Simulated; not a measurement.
# HfZrTe4: a closer look at a trial structure, part 3 of 3

This session takes a relaxed cell of HfZrTe4 and sets out to see whether it has a gap, which orbitals make up the states near it and how charge is shared, tighten the relaxation, compute its phonons and repeat the electronic structure at other levels of theory.

DFT PBE, scalar-relativistic, plane waves, PAW. Earlier steps stand in the parts before.

## Step 4: Phonons on a q mesh

input.yaml reads:

```yaml
crystal:
  lattice:
    - [3.9655256861, 0.0, 0.0]
    - [-1.9827628431, 3.4342459836, 0.0]
    - [0.0, 0.0, 14.2376679064]
  atoms:
    - { symbol: Zr, position: [0.0, 0.0, 0.0] }
    - { symbol: Hf, position: [0.0, 0.0, 0.5] }
    - { symbol: Te, position: [0.3333333333, 0.6666666667, 0.1268963357] }
    - { symbol: Te, position: [0.3333333333, 0.6666666667, 0.6249756237] }
    - { symbol: Te, position: [0.6666666667, 0.3333333333, 0.3750243763] }
    - { symbol: Te, position: [0.6666666667, 0.3333333333, 0.8731036643] }
basis:
  ecutwfc: 420
kpoints:
  mp_grid: { grid: [12, 12, 4] }
hamiltonian:
  xc: pbe
scf:
  occupations: { method: fermi_dirac, width: 0.15 }
output:
  eigenvalues: true
phonons:
  method: dfpt
  eigenvectors: true
  qmesh: [2, 2, 1]
  temperatures: { t_max: 1000, t_step: 100 }
  qpath:
    path:
      - [[0.0, 0.0, 0.0], [0.5, 0.0, 0.0], [0.33333333, 0.33333333, 0.0], [0.0, 0.0, 0.0], [0.0, 0.0, 0.5], [0.5, 0.0, 0.5], [0.33333333, 0.33333333, 0.5], [0.0, 0.0, 0.5]]
      - [[0.5, 0.0, 0.5], [0.5, 0.0, 0.0]]
      - [[0.33333333, 0.33333333, 0.5], [0.33333333, 0.33333333, 0.0]]
    npoints: 8
```

The run is started by

```bash
$ dft run input.yaml --threads 1 --pin off --max-ram 2560MiB --backend cpu --events-out ev --progress --plain --runs-dir out
```

What it wrote:

```text
Warning: RAYON_NUM_THREADS=1 ignored (pool sized by the plan → 1); use --threads N
band count auto-derived: 63 (N_el = 102.0; filled up to band 51; 62 by the electrons, moments and atoms)
Engine: dft, x86_64-unknown-linux-gnu
Pseudopotentials: kind: paw
Pseudopotential: Zr, paw, valence charge 12, recommended cutoff 420 eV (normal), Zr.paw
Pseudopotential: Hf, paw, valence charge 26, recommended cutoff 420 eV (normal), Hf.paw
Pseudopotential: Te, paw, valence charge 16, recommended cutoff 420 eV (normal), Te.paw
Functional definition: PBE
  parameter kappa = 0.804
  parameter beta = 0.06672455060314922
  exchange = pbe_x(kappa = kappa, mu = beta*pi^2/3)
  correlation = pbe_c(beta = beta)
Crystal: 6 atoms, lattice volume = 193.897 Å³
Basis set: ecut = 420 eV, 3851 PW (Γ), exchange–correlation on 54×54×192 points (8 copies of the dense FFT grid, shifted against one another)
Bands: 63, of which v1, the nominal top of the filled ones, is band 51 counted from 1 (50 counted from 0)
Symmetry: 12 space group operations
k-points: 69 of 576
Non-local potential: Zr, projectors of the file, l = 0: 3, l = 1: 2, l = 2: 2, l = 3: 2
Non-local potential: Hf, projectors of the file, l = 0: 3, l = 1: 2, l = 2: 2, l = 3: 3
Non-local potential: Te, projectors of the file, l = 0: 2, l = 1: 2, l = 2: 2, l = 3: 2
PAW form: soft (Blöchl's): semilocal exchange-correlation on the pseudo side does not see the compensation charge
PAW one-centre angular grid: Zr, 590 points (default); XC on 64 Gauss nodes
PAW one-centre angular grid: Hf, 590 points (default); XC on 64 Gauss nodes
PAW one-centre angular grid: Te, 590 points (default); XC on 64 Gauss nodes
Initial density: superposition of atomic densities (neutral atoms: chi_scale 0, normalization atom), corrected by the library's trained network
Initial wavefunctions: pseudopotential atomic-orbital guess
Functional: x = pbe(κ = 0.804, μ = 0.2195149727645171), c = pbe(β = 0.06672455060314922)
SCF iter   1: F=—  HF=-47830.245328 eV  |F-HF|=—  |Δ(HF+E_count)|=         —  Δρ=1.62e-3  dr2=5.47e-3  ethr=1.77e-3  ⟨swp⟩=6.6  Hψ=15952  notcnv=0
preconditioner: auto → LDOS  [metal: Δε(μ)=0.031 eV  Ē_g=9.955 eV  σ=0.150 eV  W_gap=0.05  n_scr=52 (ndim 8)  ℏωp=18.1 eV  f_vac=0.077  D(μ)=1.64/eV (n_scr^D=4)  β→1.0]
SCF iter   2: F=—  HF=-47830.246712 eV  |F-HF|=—  |Δ(HF+E_count)|=   1.38e-3  Δρ=5.94e-4  dr2=1.64e-3  ethr=5.36e-6  ⟨swp⟩=2.5  Hψ=8624  notcnv=0
SCF iter   3: F=—  HF=-47830.246466 eV  |F-HF|=—  |Δ(HF+E_count)|=   2.47e-4  Δρ=3.59e-4  dr2=8.29e-4  ethr=1.61e-6  ⟨swp⟩=2.0  Hψ=7753  notcnv=0
SCF iter   4: F=—  HF=-47830.246299 eV  |F-HF|=—  |Δ(HF+E_count)|=   1.67e-4  Δρ=1.00e-4  dr2=3.46e-5  ethr=8.12e-7  ⟨swp⟩=3.0  Hψ=7861  notcnv=0
SCF iter   5: F=—  HF=-47830.246293 eV  |F-HF|=—  |Δ(HF+E_count)|=   5.41e-6  Δρ=1.88e-5  dr2=2.99e-6  ethr=3.39e-8  ⟨swp⟩=2.0  Hψ=7733  notcnv=0
SCF iter   6: F=—  HF=-47830.246296 eV  |F-HF|=—  |Δ(HF+E_count)|=   3.06e-6  Δρ=4.88e-6  dr2=1.01e-7  ethr=2.93e-9  ⟨swp⟩=2.0  Hψ=5203  notcnv=0
SCF iter   7: F=—  HF=-47830.246296 eV  |F-HF|=—  |Δ(HF+E_count)|=   1.42e-8  Δρ=2.07e-6  dr2=1.44e-8  ethr=9.92e-11  ⟨swp⟩=2.0  Hψ=8006  notcnv=0
SCF iter   8: F=—  HF=-47830.246296 eV  |F-HF|=—  |Δ(HF+E_count)|=   1.40e-9  Δρ=5.36e-7  dr2=9.41e-10  ethr=1.41e-11  ⟨swp⟩=2.0  Hψ=7878  notcnv=0
SCF iter   9: F=—  HF=-47830.246296 eV  |F-HF|=—  |Δ(HF+E_count)|=  2.11e-10  Δρ=1.62e-7  dr2=7.80e-11  ethr=1.00e-12  ⟨swp⟩=2.0  Hψ=6445  notcnv=0
SCF iter  10: F=-47830.246296 eV  HF=-47830.246296 eV  |F-HF|=1.46e-11  |Δ(HF+E_count)|=  2.18e-11  Δρ=5.07e-8  dr2=3.37e-12  ethr=1.00e-12  ⟨swp⟩=7.1  Hψ=19762  notcnv=0
SCF 1 converged in 10 iterations: F = -47830.246296 eV  dr2 = 3.37e-12
phonons: the bands overlap, so this run is a metal and interpolates without the dipole-dipole term. If the crystal is really an insulator or semiconductor, its LO-TO splitting is missing
NSCF: frozen V_eff on 69 k-points
WARN: eigensolver did not converge (k=30): 1 band(s) unlocked after 20 sweeps at ethr=2.17e-12 eV (storage-precision floor; scheduled 1.00e-12 eV) (lowest unlocked band 62, counted from 0; max residual 4.56e-6 eV among the unlocked bands, 4.56e-6 eV over every band; other slots of this pass that fall short are told together in one closing line; warning suppressed until the next SCF loop or pass starts)
WARN: eigensolver did not converge in 3 slots of this pass, the one above among them; of largest residual over every band (k=32): 1 band(s) unlocked (lowest unlocked band 62, counted from 0; max residual 2.41e-5 eV among the unlocked bands, 2.41e-5 eV over every band); of lowest unlocked band (k=30): band 62
NSCF: frozen V_eff on 164 k-points
NSCF: frozen V_eff on 164 k-points
DFPT response loops at q = (0, 0, 0) (fractional): preconditioner auto → Kerker (q_TF=auto, 2.451 Å⁻¹) (partly filled bands, converged f_vac=0.075); β = 1.00, the filter's whole step (`scf.mixing.beta` (0.50) is not read by the response loops under this deck's `scf.mixing.preconditioner`; to damp them name `kerker` or `kerker_dos`, under which they read `scf.mixing.beta`, and type it under 1.00, their step now; both keys bind the ground state too); Broyden in place of MSR1
the response loops of the zone centre start from zero, take more passes and end by a threshold: the memory limit or budget leaves too little room for the subspace of the ground state's own states beside the solves, or none could be made (phonons.method)
```

Run time: 32 min. Hardware: 1 thread of Intel Xeon Platinum 8375C at 2.90GHz (Ice Lake), shared host.

It was stopped at the time limit.

## Step 5: Phonons at the zone centre

input.yaml: that of step 4 with these lines changed.

```diff
@@ -25,9 +25 @@
   eigenvectors: true
-  qmesh: [2, 2, 1]
-  temperatures: { t_max: 1000, t_step: 100 }
-  qpath:
-    path:
-      - [[0.0, 0.0, 0.0], [0.5, 0.0, 0.0], [0.33333333, 0.33333333, 0.0], [0.0, 0.0, 0.0], [0.0, 0.0, 0.5], [0.5, 0.0, 0.5], [0.33333333, 0.33333333, 0.5], [0.0, 0.0, 0.5]]
-      - [[0.5, 0.0, 0.5], [0.5, 0.0, 0.0]]
-      - [[0.33333333, 0.33333333, 0.5], [0.33333333, 0.33333333, 0.0]]
-    npoints: 8
```

The run is started by

```bash
$ dft run input.yaml --threads 1 --pin off --max-ram 2560MiB --backend cpu --events-out ev --progress --plain --runs-dir out
```

What it wrote:

```text
Warning: RAYON_NUM_THREADS=1 ignored (pool sized by the plan → 1); use --threads N
band count auto-derived: 63 (N_el = 102.0; filled up to band 51; 62 by the electrons, moments and atoms)
[... 10 set-up lines as earlier in the session ...]
Crystal: 6 atoms, lattice volume = 193.897 Å³
Basis set: ecut = 420 eV, 3851 PW (Γ), exchange–correlation on 54×54×192 points (8 copies of the dense FFT grid, shifted against one another)
Bands: 63, of which v1, the nominal top of the filled ones, is band 51 counted from 1 (50 counted from 0)
[... 1 set-up line as earlier in the session ...]
k-points: 164 of 576 (irreducible under 2 space group operations, time reversal used)
[... 10 set-up lines as earlier in the session ...]
SCF iter   1: F=—  HF=-47830.245206 eV  |F-HF|=—  |Δ(HF+E_count)|=         —  Δρ=1.62e-3  dr2=5.47e-3  ethr=1.77e-3  ⟨swp⟩=6.7  Hψ=38044  notcnv=0
preconditioner: auto → LDOS  [metal: Δε(μ)=0.031 eV  Ē_g=9.955 eV  σ=0.150 eV  W_gap=0.05  n_scr=52 (ndim 8)  ℏωp=18.1 eV  f_vac=0.077  D(μ)=1.64/eV (n_scr^D=4)  β→1.0]
SCF iter   2: F=—  HF=-47830.246634 eV  |F-HF|=—  |Δ(HF+E_count)|=   1.43e-3  Δρ=5.98e-4  dr2=1.68e-3  ethr=5.36e-6  ⟨swp⟩=2.5  Hψ=20547  notcnv=0
SCF iter   3: F=—  HF=-47830.246376 eV  |F-HF|=—  |Δ(HF+E_count)|=   2.58e-4  Δρ=3.60e-4  dr2=8.27e-4  ethr=1.64e-6  ⟨swp⟩=2.0  Hψ=18423  notcnv=0
SCF iter   4: F=—  HF=-47830.246214 eV  |F-HF|=—  |Δ(HF+E_count)|=   1.63e-4  Δρ=1.00e-4  dr2=3.48e-5  ethr=8.10e-7  ⟨swp⟩=3.0  Hψ=18853  notcnv=0
SCF iter   5: F=—  HF=-47830.246206 eV  |F-HF|=—  |Δ(HF+E_count)|=   8.19e-6  Δρ=1.89e-5  dr2=3.02e-6  ethr=3.41e-8  ⟨swp⟩=2.0  Hψ=18390  notcnv=0
SCF iter   6: F=—  HF=-47830.246296 eV  |F-HF|=—  |Δ(HF+E_count)|=   9.07e-5  Δρ=4.89e-6  dr2=9.83e-8  ethr=2.96e-9  ⟨swp⟩=2.0  Hψ=12394  notcnv=0
SCF iter   7: F=—  HF=-47830.246296 eV  |F-HF|=—  |Δ(HF+E_count)|=   1.28e-8  Δρ=2.03e-6  dr2=1.42e-8  ethr=9.63e-11  ⟨swp⟩=2.0  Hψ=18971  notcnv=0
SCF iter   8: F=—  HF=-47830.246296 eV  |F-HF|=—  |Δ(HF+E_count)|=   1.85e-9  Δρ=5.13e-7  dr2=8.93e-10  ethr=1.39e-11  ⟨swp⟩=2.0  Hψ=18734  notcnv=0
SCF iter   9: F=—  HF=-47830.246296 eV  |F-HF|=—  |Δ(HF+E_count)|=  1.75e-10  Δρ=1.55e-7  dr2=6.50e-11  ethr=1.00e-12  ⟨swp⟩=2.0  Hψ=14987  notcnv=0
SCF iter  10: F=-47830.246296 eV  HF=-47830.246296 eV  |F-HF|=1.46e-11  |Δ(HF+E_count)|=  1.46e-11  Δρ=4.93e-8  dr2=2.92e-12  ethr=1.00e-12  ⟨swp⟩=7.2  Hψ=47207  notcnv=0
SCF 1 converged in 10 iterations: F = -47830.246296 eV  dr2 = 2.92e-12
DFPT response loops at Γ: preconditioner auto → Kerker (q_TF=auto, 2.451 Å⁻¹) (partly filled bands, converged f_vac=0.075); β = 1.00, the filter's whole step (`scf.mixing.beta` (0.50) is not read by the response loops under this deck's `scf.mixing.preconditioner`; to damp them name `kerker` or `kerker_dos`, under which they read `scf.mixing.beta`, and type it under 1.00, their step now; both keys bind the ground state too); Broyden in place of MSR1
the run's response loops start from zero, take more passes and end by a threshold: the memory limit or budget leaves too little room for the subspace of the ground state's own states beside the solves, or none could be made (phonons.method)
```

It took 11 min on 1 thread of Intel Xeon Platinum 8375C at 2.90GHz (Ice Lake), shared host.

It was stopped at the time limit.

## Step 6: The same geometry with PBEsol

input.yaml reads:

```yaml
crystal:
  lattice:
    - [3.9725304612, 0.0, 0.0]
    - [-1.9862652306, 3.4403122967, 0.0]
    - [0.0, 0.0, 14.2522899355]
  atoms:
    - { symbol: Zr, position: [0.0, 0.0, 0.0] }
    - { symbol: Hf, position: [0.0, 0.0, 0.5] }
    - { symbol: Te, position: [0.3333333333, 0.6666666667, 0.1263789175] }
    - { symbol: Te, position: [0.3333333333, 0.6666666667, 0.6244573309] }
    - { symbol: Te, position: [0.6666666667, 0.3333333333, 0.3755426691] }
    - { symbol: Te, position: [0.6666666667, 0.3333333333, 0.8736210825] }
basis:
  ecutwfc: 420
kpoints:
  mp_grid: { grid: [12, 12, 4] }
  band_path:
    path:
      - [[0.0, 0.0, 0.0], [0.5, 0.0, 0.0], [0.33333333, 0.33333333, 0.0], [0.0, 0.0, 0.0], [0.0, 0.0, 0.5], [0.5, 0.0, 0.5], [0.33333333, 0.33333333, 0.5], [0.0, 0.0, 0.5]]
      - [[0.5, 0.0, 0.5], [0.5, 0.0, 0.0]]
      - [[0.33333333, 0.33333333, 0.5], [0.33333333, 0.33333333, 0.0]]
    npoints: 14
hamiltonian:
  xc: pbesol
scf:
  occupations: { method: gaussian, width: 0.1 }
  n_extra_bands: 15
output:
  forces: true
  stress: true
  eigenvalues: true
  populations: true
  dos: { projected: true, de: 0.02, nscf_kmesh: { grid: [15, 15, 5] } }
  bader: true
  write_density: true
  write_potential: true
  elf: true
  volumetric_format: npy
```

The run is started by

```bash
$ dft run input.yaml --threads 1 --pin off --max-ram 2560MiB --backend cpu --events-out ev --progress --plain --runs-dir out
```

What it wrote:

```text
Warning: RAYON_NUM_THREADS=1 ignored (pool sized by the plan → 1); use --threads N
scf.n_extra_bands = 15 over 51 filled bands (N_el = 102.0): the run solves 66 bands
[... 5 set-up lines as earlier in the session ...]
Functional definition: PBEsol
  exchange = pbesol_x
  correlation = pbesol_c
Crystal: 6 atoms, lattice volume = 194.782 Å³
Basis set: ecut = 420 eV, 3863 PW (Γ), exchange–correlation on 54×54×192 points (8 copies of the dense FFT grid, shifted against one another)
Bands: 66, of which v1, the nominal top of the filled ones, is band 51 counted from 1 (50 counted from 0)
[... 2 set-up lines as earlier in the session ...]
k-points: 69 of 576
[... 4 set-up lines as earlier in the session ...]
PAW frozen core: Zr, regenerated for the run's functional, and the local potential with it (the file was generated under x = pbe(κ = 0.804, μ = 0.2195149727645171), c = pbe(β = 0.06672455060314922))
PAW frozen core: Hf, regenerated for the run's functional, and the local potential with it (the file was generated under x = pbe(κ = 0.804, μ = 0.2195149727645171), c = pbe(β = 0.06672455060314922))
PAW frozen core: Te, regenerated for the run's functional, and the local potential with it (the file was generated under x = pbe(κ = 0.804, μ = 0.2195149727645171), c = pbe(β = 0.06672455060314922))
[... 5 set-up lines as earlier in the session ...]
Functional: x = pbesol(κ = 0.804, μ = 0.12345679012345678), c = pbesol(β = 0.046)
SCF iter   1: F=—  HF=-47337.666625 eV  |F-HF|=—  |Δ(HF+E_count)|=         —  Δρ=2.59e-3  dr2=1.52e-2  ethr=1.77e-3  ⟨swp⟩=6.2  Hψ=16916  notcnv=0  defer=63
preconditioner: auto → LDOS  [metal: Δε(μ)=0.019 eV  Ē_g=10.578 eV  σ=0.100 eV  W_gap=0.11  n_scr=52 (ndim 8)  ℏωp=18.0 eV  f_vac=0.081  D(μ)=1.87/eV (n_scr^D=4)  β→1.0]
SCF iter   2: F=—  HF=-47337.666614 eV  |F-HF|=—  |Δ(HF+E_count)|=   1.12e-5  Δρ=1.16e-3  dr2=5.02e-3  ethr=1.49e-5  ⟨swp⟩=2.0  Hψ=8664  notcnv=0  defer=100
SCF iter   3: F=—  HF=-47337.664638 eV  |F-HF|=—  |Δ(HF+E_count)|=   1.98e-3  Δρ=2.92e-4  dr2=3.20e-4  ethr=4.93e-6  ⟨swp⟩=2.0  Hψ=7372  notcnv=0  defer=100
SCF iter   4: F=—  HF=-47337.664601 eV  |F-HF|=—  |Δ(HF+E_count)|=   3.67e-5  Δρ=9.56e-5  dr2=3.22e-5  ethr=3.14e-7  ⟨swp⟩=3.0  Hψ=7684  notcnv=0  defer=100
SCF iter   5: F=—  HF=-47337.664574 eV  |F-HF|=—  |Δ(HF+E_count)|=   2.77e-5  Δρ=2.29e-5  dr2=1.28e-6  ethr=3.16e-8  ⟨swp⟩=2.0  Hψ=7508  notcnv=0  defer=100
SCF iter   6: F=-47337.664573 eV  HF=-47337.664573 eV  |F-HF|=4.63e-9  |Δ(HF+E_count)|=   2.89e-7  Δρ=6.84e-6  dr2=5.70e-8  ethr=9.80e-11  ⟨swp⟩=13.7  Hψ=34431  notcnv=0
SCF 1 converged in 6 iterations: F = -47337.664573 eV  dr2 = 5.70e-8
NSCF: frozen V_eff on 129 k-points
NSCF: frozen V_eff on 119 k-points
SCF converged after 6 iterations
Free energy (F): -47337.664573 eV
Harris-Foulkes:  -47337.664573 eV  (|F-HF|=4.63e-9)
Internal energy: -47337.655517 eV  (E = F + TS)
E sigma→0 (E₀):  -47337.660045 eV
Entropy (-TS):   -0.009056 eV (-1.509 meV/atom)
Fermi energy:    9.323836 eV
--- Per-component energies (eV) ---
  E_band       = -1403.085581
  E_kinetic    = 1473.782977
  E_local      = -15951.649544  (includes V_loc(G=0)·N_el)
  E_nonlocal   = -2388.550871
  E_hartree    = 8257.387155
  E_xc         = -949.601637
  E_vxc        = -870.360737  (∫ρ·V_xc dr)
  E_paw        = -28045.595183  (= ΣΔE_a)
  E_vpaw       = -181.071815  (= ΣTr[D̂ρ^β])
  E_aug_tail   = -0.000791  (compensation charges beyond the density's cutoff)
  E_ewald      = -9736.343697
  E_core_change = 2.916073  (= ΣΔE_core)
  E_smearing   = -0.009056  (= −TS)
  E_closure    = -0.000000  (closes the sum)
  Σ components = -47337.664573   (vs F -47337.664573, Δ=0.00e0)
--- Forces (eV/Å), atoms counted from 1 ---
  atom   1  Zr     0.00000000     0.00000000     0.00000000
  atom   2  Hf     0.00000000    -0.00000000     0.00000000
  atom   3  Te     0.00000000    -0.00000000    -0.19402902
  atom   4  Te     0.00000000    -0.00000000    -0.21534203
  atom   5  Te    -0.00000000     0.00000000     0.21534203
  atom   6  Te     0.00000000     0.00000000     0.19402902
  max |Σ_I F_I| component: 2.78e-17 eV/Å
--- Stress (GPa, compression-positive) ---
       -2.691251       0.000000       0.000000
        0.000000      -2.691251       0.000000
        0.000000      -0.000000      -2.430728
  P = ⅓ Tr σ = -2.6044 GPa (-26.044 kbar)
--- Band table (eV; the first three rows and the last of 69) ---
  k-point 0: bands = ["-53.5586", "-40.1888", "-26.9747", "-26.9747", "-26.9713", "-26.9713", "-26.9554", "-26.9554", "-26.9546", "-26.9546", "-26.9466", "-26.9460", "-26.9038", "-26.9038", "-26.9023", "-26.9023", "-26.8845", "-26.8845", "-26.8838", "-26.8838", "-26.8739", "-26.8733", "-22.1626", "-22.1590", "-22.1590", "-18.2206", "-18.1850", "-18.1850", "-3.5614", "-3.5383", "-3.5377", "-3.5242", "-3.5242", "-3.5183", "-3.5183", "-2.6446", "-2.2552", "-1.7361", "-1.3987", "4.5209", "5.5928", "7.0914", "7.3023", "7.3023", "7.4011", "7.4011", "9.0815", "9.6357", "9.6357", "9.8001", "9.8001", "10.0139", "10.0490", "10.0490", "10.2458", "10.2458", "10.5944", "13.0597", "13.0597", "13.4884", "13.4884", "13.5529", "13.8081", "14.0851", "15.3588", "16.7015"]
  k-point 1: bands = ["-53.5586", "-40.1888", "-26.9747", "-26.9747", "-26.9713", "-26.9713", "-26.9554", "-26.9554", "-26.9546", "-26.9546", "-26.9466", "-26.9460", "-26.9038", "-26.9038", "-26.9023", "-26.9023", "-26.8845", "-26.8845", "-26.8838", "-26.8838", "-26.8739", "-26.8733", "-22.1626", "-22.1590", "-22.1590", "-18.2206", "-18.1850", "-18.1850", "-3.5614", "-3.5383", "-3.5377", "-3.5242", "-3.5242", "-3.5183", "-3.5183", "-2.6367", "-2.2819", "-1.6822", "-1.4351", "4.6112", "5.3792", "7.3037", "7.3037", "7.3995", "7.3995", "7.4075", "8.7171", "9.6499", "9.6499", "9.7847", "9.7847", "10.0491", "10.0491", "10.2035", "10.2458", "10.2458", "10.5620", "13.0847", "13.0847", "13.4602", "13.4602", "13.7278", "13.8545", "14.0589", "15.0423", "16.7099"]
  k-point 2: bands = ["-53.5586", "-40.1888", "-26.9747", "-26.9747", "-26.9713", "-26.9713", "-26.9554", "-26.9554", "-26.9546", "-26.9546", "-26.9466", "-26.9460", "-26.9038", "-26.9038", "-26.9023", "-26.9023", "-26.8845", "-26.8845", "-26.8838", "-26.8838", "-26.8739", "-26.8733", "-22.1626", "-22.1590", "-22.1590", "-18.2206", "-18.1850", "-18.1850", "-3.5614", "-3.5383", "-3.5377", "-3.5242", "-3.5242", "-3.5183", "-3.5183", "-2.6281", "-2.3072", "-1.6054", "-1.4965", "4.7626", "5.1313", "7.3051", "7.3051", "7.3979", "7.3979", "8.0373", "8.0627", "9.6685", "9.6685", "9.7648", "9.7648", "10.0493", "10.0493", "10.2457", "10.2457", "10.3858", "10.4861", "13.1140", "13.1140", "13.4276", "13.4276", "13.8395", "13.9696", "14.2223", "14.5460", "16.7183"]
  k-point 68: bands = ["-53.5570", "-40.1825", "-26.9742", "-26.9707", "-26.9707", "-26.9693", "-26.9559", "-26.9559", "-26.9551", "-26.9544", "-26.9435", "-26.9435", "-26.9025", "-26.9006", "-26.9006", "-26.8993", "-26.8850", "-26.8850", "-26.8842", "-26.8840", "-26.8709", "-26.8709", "-22.2068", "-22.2068", "-22.1394", "-18.2584", "-18.2584", "-18.1873", "-3.5514", "-3.5485", "-3.5260", "-3.5260", "-3.5249", "-3.5249", "-3.5185", "-1.1167", "-1.1167", "-0.9859", "-0.9859", "5.1119", "5.6672", "5.6672", "5.7073", "5.8490", "5.8490", "6.8383", "7.0235", "7.1661", "7.1661", "7.2309", "7.2309", "10.8242", "10.8408", "11.0866", "11.0866", "11.3368", "11.3368", "12.8570", "12.8570", "13.1697", "13.1697", "13.8337", "14.2760", "15.9965", "15.9965", "16.0919"]
--- Löwdin populations: 6 sites ---
  site symbol       q [e]
     0     Zr     11.5585
     1     Hf     25.5822
     2     Te     16.1526
     3     Te     16.1218
     4     Te     16.1218
     5     Te     16.1526
  spilling = 0.003044 (of n_electrons = 102.000000)
--- Bader charges: 6 sites ---
  site symbol  charge [e]  shift [e]
     0     Zr      1.5861     0.0001
     1     Hf      1.6421     0.0003
     2     Te     -0.7984     0.0000
     3     Te     -0.8157     0.0001
     4     Te     -0.8157     0.0001
     5     Te     -0.7983     0.0000
  estimated error of the sums over rays = 8.3e-4 e
```

Wall time 3.7 min (1 thread of Intel Xeon Platinum 8375C at 2.90GHz (Ice Lake), shared host).

The SCF converged, but the job hit its time limit in the analysis after it, so its record is incomplete and it isn't used below.

## Step 7: Outcome

What follows sums up all 3 parts.

```
                 quantity                                    value
                      gap                             none (metal)
states at the Fermi level                     1.30 per eV per cell
            Bader charges  Zr +1.62, Hf +1.69, Te -0.84 to -0.82 e
```

In words: It comes out metallic. Of the projected weight within 0.25 eV of the Fermi level, the largest part is Te 5p (39 %) and Zr 4d (35 %). Bader charges reach 1.7 e, so charge transfer in this metal is strong. Spin-orbit coupling is left out, which matters for the bands of Hf, Te. Layers here are held mostly by dispersion, which this level lacks, so their spacing and the stiffness across them are unreliable there.
